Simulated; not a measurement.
# CsZnBr2: from a guess to a relaxed structure, part 3 of 3

Where does this trial cell of CsZnBr2 go when cell and atoms are let free?

DFT PBE, scalar-relativistic, plane waves, PAW.

## Step 4: Another rough relaxation

The end of the coarse run is made exact in the group found at a tolerance of 0.06 Å and reduced to its primitive cell.

input.yaml reads:

```yaml
crystal:
  lattice:
    - [5.5810896242, 0.0, 0.0]
    - [0.0, 5.5810896242, 0.0]
    - [0.0, 0.0, 5.0173263514]
  atoms:
    - { symbol: Cs, position: [0.5, 0.5, 0.5] }
    - { symbol: Zn, position: [0.0, 0.0, 0.0] }
    - { symbol: Br, position: [0.0, 0.5, 0.0] }
    - { symbol: Br, position: [0.5, 0.0, 0.0] }
basis:
  ecutwfc: 420
kpoints:
  mp_grid: { grid: [4, 4, 4] }
hamiltonian:
  xc: pbe
scf:
  occupations: { method: gaussian, width: 0.1 }
  lower_state_search: "off"
output:
  forces: true
  stress: true
  eigenvalues: true
relax:
  adjacent_minimum: "off"
  f_tol: 0.04
  max_steps: 70
  cell: { stress_tol: 0.4 }
```

Run with:

```
$ dft run input.yaml --threads 1 --pin off --max-ram 2560MiB --backend cpu --events-out ev --progress --plain --runs-dir out
```

The program printed, shortened:

```text
Warning: RAYON_NUM_THREADS=1 ignored (pool sized by the plan → 1); use --threads N
[...]
Pseudopotentials: kind: paw
Pseudopotential: Cs, paw, valence charge 9, recommended cutoff 420 eV (normal), Cs.paw
Pseudopotential: Zn, paw, valence charge 12, recommended cutoff 420 eV (normal), Zn.paw
Pseudopotential: Br, paw, valence charge 7, recommended cutoff 420 eV (normal), Br.paw
Functional definition: PBE
[...]
Crystal: 4 atoms, lattice volume = 156.282 Å³
[...]
--- Relaxed structure (1 steps of the walk, 1 accepted, 1 SCFs on fresh bases) ---
  F+E_penalty+E_count = -14560.21619582 eV   max|allowed force component| = 7.241e-30 eV/Å   (the final SCF, on the basis selected at the relaxed cell)
  cell:  # Å, volume = 156.2825 Å³
    - [5.5810896242, 0.0, 0.0]
    - [0.0, 5.5810896242, 0.0]
    - [0.0, 0.0, 5.0173263514]
  atoms:
    - { symbol: Cs, position: [0.5, 0.5, 0.5] }
    - { symbol: Zn, position: [0.0, 0.0, 0.0] }
    - { symbol: Br, position: [0.0, 0.5, 0.0] }
    - { symbol: Br, position: [0.5, 0.0, 0.0] }
```

It took 15 s on 1 thread of Intel Xeon at 2.50GHz (Skylake/Cascade Lake), shared host; peak memory 0.45 GiB.

Step by step:

| step | E - E(step 1) (eV/cell) | largest force component (eV/Å) | pressure (GPa) | volume (Å³) |
| --- | --- | --- | --- | --- |
| 1 | 0.0000 | 0.0000 | 0.03 | 156.28 |
| 2 | 0.0000 | 0.0000 | 0.03 | 156.28 |

Step 1 is the start. Step 2 repeats the geometry before it on a plane-wave basis chosen anew for that cell, so its energy need not be comparable with the rows above.

|  | before | after | change |
| --- | --- | --- | --- |
| a (Å) | 5.581 | 5.581 | 0.0 % |
| b (Å) | 5.581 | 5.581 | 0.0 % |
| c (Å) | 5.017 | 5.017 | 0.0 % |
| volume (Å³/atom) | 39.07 | 39.07 | 0.0 % |
| shortest distance (Å) | 2.791 | 2.791 | 0.0 % |
| space group (0.01 Å) | P4/mmm | P4/mmm | same |

The run keeps the 16 symmetry operations of the start, so it could not have lowered the symmetry.

## Step 5: Full relaxation

The end of the coarse run is made exact in the group found at a tolerance of 0.06 Å and reduced to its primitive cell.

input.yaml, as its differences from that of step 4:

```diff
@@ -13,3 +13,3 @@
 kpoints:
-  mp_grid: { grid: [4, 4, 4] }
+  mp_grid: { grid: [8, 8, 10] }
 hamiltonian:
@@ -18,3 +18,2 @@
   occupations: { method: gaussian, width: 0.1 }
-  lower_state_search: "off"
 output:
@@ -25,4 +24,4 @@
   adjacent_minimum: "off"
-  f_tol: 0.04
-  max_steps: 70
-  cell: { stress_tol: 0.4 }
+  f_tol: 0.01
+  max_steps: 80
+  cell: { stress_tol: 0.05 }
```

Run with:

```
$ dft run input.yaml --threads 1 --pin off --max-ram 2560MiB --backend cpu --events-out ev --progress --plain --runs-dir out
```

The program printed, shortened:

```text
Warning: RAYON_NUM_THREADS=1 ignored (pool sized by the plan → 1); use --threads N
[...]
[... 5 set-up lines as earlier in the session ...]
[...]
Crystal: 4 atoms, lattice volume = 156.282 Å³
[...]
  cell:  # Å, volume = 156.6774 Å³
    - [5.613695485592629, -9.977598839984439e-35, 0.0]
    - [2.9932796519953317e-34, 5.613695485592629, 0.0]
    - [0.0, 0.0, 4.971741470650459]
  atoms:
    - { symbol: Cs, position: [0.5, 0.5, 0.5] }
    - { symbol: Zn, position: [-5.956360223478652e-36, 4.4567391205377743e-36, 0.0] }
    - { symbol: Br, position: [-2.496279397760572e-35, 0.5, 0.0] }
    - { symbol: Br, position: [0.5, -4.7094842502469115e-36, 0.0] }
```

Wall time 2.6 min (1 thread of Intel Xeon at 2.50GHz (Skylake/Cascade Lake), shared host); peak memory 0.61 GiB.

The steps of the relaxation:

```
step  energy from step 1 (eV/cell)  largest force component (eV/Å)  pressure (GPa)  volume (Å³)
   1                        0.0000                          0.0000            0.12       156.28
   2                       -0.0011                          0.0000            0.05       156.55
   3                       -0.0018                          0.0000           -0.02       156.68
   4                       -0.0018                          0.0000           -0.02       156.68
```

Step 1 is the start. Step 4 repeats the geometry before it on a plane-wave basis chosen anew for that cell, so its energy need not be comparable with the rows above.

|  | before | after | change |
| --- | --- | --- | --- |
| a (Å) | 5.581 | 5.614 | +0.6 % |
| b (Å) | 5.581 | 5.614 | +0.6 % |
| c (Å) | 5.017 | 4.972 | -0.9 % |
| volume (Å³/atom) | 39.07 | 39.17 | +0.3 % |
| shortest distance (Å) | 2.791 | 2.807 | +0.6 % |
| space group (0.01 Å) | P4/mmm | P4/mmm | same |

The run keeps the 16 symmetry operations of the start, so it could not have lowered the symmetry.

## Step 6: Variant: occupations.method methfessel_paxton

input.yaml reads:

```yaml
crystal:
  lattice:
    - [5.6136954856, 0.0, 0.0]
    - [0.0, 5.6136954856, 0.0]
    - [0.0, 0.0, 4.9717414707]
  atoms:
    - { symbol: Cs, position: [0.5, 0.5, 0.5] }
    - { symbol: Zn, position: [0.0, 0.0, 0.0] }
    - { symbol: Br, position: [0.0, 0.5, 0.0] }
    - { symbol: Br, position: [0.5, 0.0, 0.0] }
basis:
  ecutwfc: 420
kpoints:
  mp_grid: { grid: [8, 8, 10] }
hamiltonian:
  xc: pbe
scf:
  occupations: { method: methfessel_paxton, width: 0.1 }
output:
  forces: true
  eigenvalues: true
  stress: true
```

Run with:

```
$ dft run input.yaml --threads 1 --pin off --max-ram 2560MiB --backend cpu --events-out ev --progress --plain --runs-dir out
```

The program printed, shortened:

```text
Warning: RAYON_NUM_THREADS=1 ignored (pool sized by the plan → 1); use --threads N
[...]
[... 5 set-up lines as earlier in the session ...]
[...]
Crystal: 4 atoms, lattice volume = 156.677 Å³
[...]
  atom   1  Cs     0.00000000    -0.00000000    -0.00000000
  atom   2  Zn     0.00000000     0.00000000     0.00000000
  atom   3  Br     0.00000000    -0.00000000     0.00000000
  atom   4  Br     0.00000000    -0.00000000    -0.00000000
[...]
--- Stress (GPa, compression-positive) ---
       -0.023790       0.000000       0.000000
        0.000000      -0.023790       0.000000
        0.000000       0.000000      -0.043577
  P = ⅓ Tr σ = -0.0304 GPa (-0.304 kbar)
--- Band table (eV; the first three rows and the last of 90) ---
[... band rows left out ...]
[...]
```

Run time: 37 s. Hardware: 1 thread of Intel Xeon at 2.50GHz (Skylake/Cascade Lake), shared host; peak memory 0.58 GiB.

| run | ending | energy change | pressure (GPa) | gap (eV) | force (eV/Å) | cycles | time |
| --- | --- | --- | --- | --- | --- | --- | --- |
| step 5 | converged | 0 | 0.0 | 0.00 | 0.00 | - | 2.6 min |
| variant | converged | 0.0 meV/atom (σ→0) | 0.0 | 0.00 | 0.00 | 8 | 37 s |

Changing the smearing leaves the energy as it was (0.0 meV/atom).

## Step 7: Outcome

This closing draws on all 3 parts. Changes of volume or cell count from the first structure of part 1.

| quantity | value |
| --- | --- |
| symmetry at the end (tolerance 0.05 Å) | space group P4/mmm (No. 123) |
| conventional cell | a = 5.614 Å, b = 5.614 Å, c = 4.972 Å, α = 90.00°, β = 90.00°, γ = 90.00° |
| volume | 39.17 Å³/atom |
| energy over the elements | -1.01 eV/atom |
| gap on the mesh | none (metal) |

**Reading.** The symmetry goes from space group P-4m2 (No. 115) to space group P4/mmm (No. 123), and the volume per atom grows by 16.1 % from the first guess. It lies below the elements, which doesn't yet make it stable: competing phases were not computed in this session. No finished test with a distortion of lower symmetry is shown, so the end may be a saddle point. The final runs have no spin polarisation, so a magnetic state may lie lower.
